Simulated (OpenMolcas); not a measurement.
# Ag³⁺ among point charges: CASSCF and CASPT2 levels and susceptibility

How does a field of 2 point charges split the states of Ag³⁺, and what χT follows?

Program: OpenMolcas 26.06. Level of theory: state-averaged CASSCF and CASPT2, spin-orbit coupling by RASSI with atomic mean-field integrals. These are calculated values, not measurements, unless marked.

## (1) What is computed

- Species: Ag³⁺ (silver, Z = 47, 44 electrons)
- Basis: ANO-RCC-VTZP [7s6p4d2f1g], 68 functions
- Scalar Hamiltonian: DKH2, point nucleus
- Inactive shells: 1s 2s 2p 3s 3p 3d 4s 4p
- Active space: 8 electrons in 5 orbitals (4d)
- Some configurations of this space: 4d8
- Orbitals: optimised for each spin and parity, averaged over all roots

Outer shells as boxes (Hund's rule):

4d8
```
4d [↑↓][↑↓][↑↓][↑ ][↑ ]
```

The ion sits among 2 point charges of -2 e arranged as a linear pair (D∞h), 1.83 Å from the ion.

The work runs as a chain of OpenMolcas steps in one folder; each step below is one input file. Labels, J, g values, rates, χT and fits are worked out afterwards by a script from the matrices that RASSI stores. The input lists half of the charges; inversion (Group=XYZ) makes the rest.

## (2) GATEWAY and SEWARD: basis and integrals

Input file a.inp:

```
&GATEWAY
Coord
1

Ag 0.0 0.0 0.0
Basis=ANO-RCC-VTZP
Group=XYZ
NoMove
AngMom=0.0 0.0 0.0
AMFI
XField
1 Angstrom 0
0.000000 0.000000 1.830000 -2.000000
&SEWARD
```

The run is started by

```sh
$ OMP_NUM_THREADS=1 MOLCAS_MEM=1689 MOLCAS_PROJECT=a pymolcas a.inp > a.log
```

Log:

```text
Basis set label: AG.ANO-RCC...7S6P4D2F1G.

      Electronic valence basis set:
      ------------------
      Associated Effective Charge  47.000000 au
      Associated Actual Charge     47.000000 au
      Nuclear Model: Point charge

      Shell  nPrim  nBasis  Cartesian Spherical Contaminant
         s      21       7        X
         p      18       6        X
         d      13       4                 X
         f       6       2                 X
         g       4       1                 X
                  Relativistic Douglas-Kroll-Hess integrals:
                    - DKH order of Hamiltonian: 2
                    - DKH order of Properties : 0
                  Atomic mean-field integrals
```

## (3) Reference wave functions, triplets of even parity, 10 roots

Input file a.inp:

```
&RASSCF
FileOrb=start.orb
Symmetry=1
Spin=3
nActEl=8 0 0
Inactive=9 9
Ras2=5 0
CIRoot=10 10 1
SDav=10
CIMx=300
Iter=120 100
PrWF=0.3
OrbListing=Nothing
MaxOrb=0
>>> COPY $Project.JobIph JOB001
```

start.orb holds the contracted functions of the basis, ordered by shell, or the orbitals of the step before.

Log, shortened:

```text
[...]
      Number of active orbitals                  5
[...]
      Spin quantum number                      1.0
[...]
      Active orbitals                            5   0
[...]
      Number of CSFs                            10
      Number of root(s) required                10
[...]
      Convergence after 10 iterations
[...]
      Natural orbitals and occupation numbers for root  1
      sym 1:   1.073457   1.073457   1.926543   1.926543   2.000000
      Natural orbitals and occupation numbers for root  2
      sym 1:   1.926543   1.926543   1.073457   1.073457   2.000000
      Natural orbitals and occupation numbers for root  3
      sym 1:   1.968513   1.031487   2.000000   1.031487   1.968513
::    RASSCF root number  1 Total energy:  -5313.24653831
::    RASSCF root number  2 Total energy:  -5313.24653831
::    RASSCF root number  3 Total energy:  -5313.23668742
[...]
::    RASSCF root number  7 Total energy:  -5313.19027675
::    RASSCF root number  8 Total energy:  -5313.14747439
::    RASSCF root number  9 Total energy:  -5313.14747439
::    RASSCF root number 10 Total energy:  -5313.07492371
```

## (4) Reference wave functions, singlets of even parity, 15 roots

Input file a.inp:

```
&RASSCF
FileOrb=start.orb
Symmetry=1
Spin=1
nActEl=8 0 0
Inactive=9 9
Ras2=5 0
CIRoot=15 15 1
SDav=15
CIMx=300
Iter=120 100
PrWF=0.3
OrbListing=Nothing
MaxOrb=0
>>> COPY $Project.JobIph JOB002
```

Log, shortened:

```text
[...]
      Number of active orbitals                  5
[...]
      Spin quantum number                      0.0
[...]
      Active orbitals                            5   0
[...]
      Number of CSFs                            15
      Number of root(s) required                15
[...]
      Convergence after  7 iterations
[...]
      Natural orbitals and occupation numbers for root  1
      sym 1:   1.952741   1.978687   0.137144   1.978687   1.952741
      Natural orbitals and occupation numbers for root  2
      sym 1:   2.000000   1.976686   1.023314   1.023314   1.976686
      Natural orbitals and occupation numbers for root  3
      sym 1:   2.000000   1.023314   1.023314   1.976686   1.976686
::    RASSCF root number  1 Total energy:  -5313.21160162
::    RASSCF root number  2 Total energy:  -5313.18908410
::    RASSCF root number  3 Total energy:  -5313.18908410
[...]
::    RASSCF root number 12 Total energy:  -5313.09559993
::    RASSCF root number 13 Total energy:  -5313.04256875
::    RASSCF root number 14 Total energy:  -5313.04256875
::    RASSCF root number 15 Total energy:  -5312.95232531
```

## (5) RASSI: spin-orbit coupling between the states

Input file a.inp:

```
&RASSI
NrOfJobIphs=2 10 15
1 2 3 4 5 6 7 8 9 10
1 2 3 4 5 6 7 8 9 10 11 12 13 14 15
IphNames
JOB001
JOB002
EJob
SpinOrbit
DIPRint=1.0
SOCoupling=1000.0
Subsets=2
Property=9
'ANGMOM' 1 'ANGMOM' 2 'ANGMOM' 3 'MLTPL  1' 1 'MLTPL  1' 2 'MLTPL  1' 3
'AMFI' 1 'AMFI' 2 'AMFI' 3
SOProperty=3
'ANGMOM' 1 'ANGMOM' 2 'ANGMOM' 3
```

Log:

```text
SPIN-FREE ENERGIES:
  (Shifted by EMIN (a.u.) =      -5313.2465383105)

 SF State       Relative EMIN(au)   Rel lowest level(eV)    D:o, cm**(-1)      L_eff

     1             0.0000000000        0.0000000000              0.0000         2.6
     2             0.0000000000        0.0000000000              0.0000         2.6
     3             0.0098508905        0.2680563873           2162.0206         2.9
     4             0.0271441285        0.7386293659           5957.4476         3.0
     5             0.0271441285        0.7386293659           5957.4476         3.0
    11             0.0349366925        0.9506758344           7667.7177         3.2
     7             0.0562615642        1.5309551545          12347.9861         3.0
     6             0.0562615642        1.5309551545          12347.9861         3.0
    12             0.0574542143        1.5634088169          12609.7425         3.4
    13             0.0574542143        1.5634088169          12609.7425         3.4
    14             0.0761751473        2.0728313567          16718.5124         2.4
    15             0.0761751473        2.0728313567          16718.5124         2.4
     8             0.0990639245        2.6956667137          21742.0183         1.6
     9             0.0990639245        2.6956667137          21742.0183         1.6
    16             0.1140943199        3.1046646071          25040.8088         3.7
    17             0.1140943199        3.1046646071          25040.8088         3.7
    18             0.1157407369        3.1494658961          25402.1556         2.9
    19             0.1259491464        3.4272508711          27642.6425         2.8
    20             0.1259491464        3.4272508711          27642.6425         2.8
    21             0.1509383850        4.1072426940          33127.1464         4.0
    22             0.1509383850        4.1072426940          33127.1464         4.0
    10             0.1716145972        4.6698710895          37665.0505         1.2
    23             0.2039695599        5.5502944781          44766.1440         4.0
    24             0.2039695599        5.5502944781          44766.1440         4.0
    25             0.2942130017        8.0059436266          64572.2901         0.5
     Dipole printing threshold changed to   1.00000000E+00
Eigenvalues of complex Hamiltonian:
   -----------------------------------
  (Shifted by EMIN (a.u.) =      -5313.2465383105)

 SO State       Relative EMIN(au)   Rel lowest level(eV)    D:o, cm**(-1)     J-value

     1            -0.0095523324        0.0000000000              0.0000         3.6
     2            -0.0081970028        0.0368803980            297.4605         3.5
     3            -0.0081970028        0.0368803980            297.4605         3.5
     4            -0.0076792043        0.0509704130            411.1041         2.9
     5            -0.0076792043        0.0509704130            411.1041         2.9
     6             0.0043389950        0.3780022772           3048.7940         2.6
     7             0.0141872533        0.6459870371           5210.2368         2.4
     8             0.0141872533        0.6459870371           5210.2368         2.4
     9             0.0163609003        0.7051349859           5687.2972         2.2
    10             0.0167505569        0.7157380804           5772.8169         2.7
    11             0.0167505569        0.7157380804           5772.8169         2.7
    12             0.0267005339        0.9864907481           7956.5845         2.5
    13             0.0267005339        0.9864907481           7956.5845         2.5
    14             0.0348338707        1.2078101184           9741.6456         2.3
    15             0.0348338707        1.2078101184           9741.6456         2.3
    16             0.0402029209        1.3539094154          10920.0159         3.1
    17             0.0429985053        1.4299811438          11533.5757         1.5
    18             0.0429985053        1.4299811438          11533.5757         1.5
    19             0.0576768876        1.8294002736          14755.1083         1.5
    20             0.0576768876        1.8294002736          14755.1083         1.5
    21             0.0601092502        1.8955882321          15288.9502         3.2
    22             0.0601092502        1.8955882321          15288.9502         3.2
    23             0.0608456951        1.9156279175          15450.5811         1.5
    24             0.0608456951        1.9156279174          15450.5811         1.5
    25             0.0837338023        2.5384450446          20473.9400         1.5
    26             0.0837338023        2.5384450445          20473.9400         1.5
    27             0.0951478979        2.8490384073          22979.0445         2.1
    28             0.0951478979        2.8490384072          22979.0445         2.1
    29             0.0963414877        2.8815176408          23241.0071         2.0
    30             0.0963414877        2.8815176409          23241.0071         2.0
    31             0.0992978437        2.9619641851          23889.8523         2.0
    32             0.1031326073        3.0663134186          24731.4856         1.6
    33             0.1171922649        3.4488961919          27817.2238         2.9
    34             0.1171922649        3.4488961920          27817.2238         2.9
    35             0.1193291110        3.5070427389          28286.2073         2.7
    36             0.1306206535        3.8143012606          30764.4144         2.4
    37             0.1306206535        3.8143012606          30764.4144         2.4
    38             0.1515089556        4.3827009175          35348.8668         2.8
    39             0.1515089556        4.3827009175          35348.8668         2.8
    40             0.1710683988        4.9149404820          39641.6684         1.6
    41             0.1727826566        4.9615878122          40017.9045         1.5
Weights of the five most important spin-orbit-free states for each spin-orbit state.

 SO State  Total energy (au)           Spin-free states, spin, and weights
 -------------------------------------------------------------------------------------------------------
    1        -0.009552       3 1.0  0.3168    1 1.0  0.3118    2 1.0  0.3118   11 0.0  0.0590    8 1.0  0.0002
    2        -0.008197       2 1.0  0.3924    1 1.0  0.3058    3 1.0  0.2526    4 1.0  0.0169    5 1.0  0.0169
    3        -0.008197       1 1.0  0.3924    2 1.0  0.3058    3 1.0  0.2526    4 1.0  0.0169    5 1.0  0.0169
    4        -0.007679       2 1.0  0.4640    1 1.0  0.4640    5 1.0  0.0300    4 1.0  0.0274   14 0.0  0.0105
    5        -0.007679       2 1.0  0.4640    1 1.0  0.4640    4 1.0  0.0300    5 1.0  0.0274   15 0.0  0.0105
    6         0.004339       2 1.0  0.5000    1 1.0  0.5000    8 1.0  0.0000    9 1.0  0.0000    3 1.0  0.0000
    7         0.014187       3 1.0  0.7221    2 1.0  0.1275    1 1.0  0.1166    5 1.0  0.0105    4 1.0  0.0105
    8         0.014187       3 1.0  0.7221    1 1.0  0.1275    2 1.0  0.1166    5 1.0  0.0105    4 1.0  0.0105
    9         0.016361       3 1.0  0.6503    1 1.0  0.1131    2 1.0  0.1131   11 0.0  0.1052   18 0.0  0.0135
   10         0.016751       4 1.0  0.4792    5 1.0  0.4792    7 1.0  0.0189    6 1.0  0.0189   22 0.0  0.0019
   11         0.016751       4 1.0  0.4792    5 1.0  0.4792    6 1.0  0.0189    7 1.0  0.0189   21 0.0  0.0019
   12         0.026701       5 1.0  0.9031    2 1.0  0.0272    1 1.0  0.0272    7 1.0  0.0096    6 1.0  0.0096
```

Time for these steps: 5.6 s (1 thread, shared host).

Spin-free states, with their symmetry labels:

```tsv
state	degeneracy	E (cm-1)	free-ion L (%)
3Pi	2	0	F (78)
3Sigma	1	2162	F (92)
3Delta	2	5957	F (100)
1Sigma	1	7668	G (56)
3Phi	2	12348	F (100)
1Pi	2	12610	G (67)
1Delta	2	16719	D (83)
3Pi	2	21742	P (78)
1Delta	2	25041	G (83)
1Sigma	1	25402	D (49)
1Pi	2	27643	D (67)
1Phi	2	33127	G (100)
3Sigma	1	37665	P (92)
1Gamma	2	44766	G (100)
1Sigma	1	64572	S (89)
```

With spin-orbit coupling:

```tsv
E (cm-1)	Degeneracy	2S+1	g
0.0	1	3	
297.5	2	3	0.00 0.00 2.44
411.1	2	3	0.00 0.00 5.86
3049	1	3	
5210	2	3	0.00 0.00 3.41
5687	1	3	
5773	2	3	0.00 0.00 7.92
7957	2	3	0.00 0.00 4.08
9742	2	3	0.00 0.00 0.27
10920	1	1	
11534	2	3	0.00 0.00 10.00
14755	2	3	0.00 0.00 6.08
15289	2	1	0.00 0.00 1.90
15451	2	3	0.00 0.00 2.85
20474	2	3	0.00 0.00 3.61
22979	2	3	0.00 0.00 2.01
23241	2	3	0.00 0.00 5.44
23890	1	3	
24731	1	3	
27817	2	1	0.00 0.00 4.16
28286	1	1	
30764	2	1	0.00 0.00 2.01
35349	2	1	0.00 0.00 6.01
39642	1	3
```

Principal g values are given for doublets only; a zero marks a field direction without first-order Zeeman splitting.

Powder χT (cm³ K/mol): 0.03 at 2 K, 0.07 at 5 K, 0.14 at 10 K, 0.28 at 20 K, 0.70 at 50 K, 1.37 at 100 K, 1.92 at 150 K, 2.26 at 200 K, 2.47 at 250 K, 2.59 at 300 K.

(Continued in part 2 of 2.)

Time and hardware: of two timed runs behind this, the shorter took 3.4 s of wall time and the longer 5.6 s, on one thread (processor not recorded).
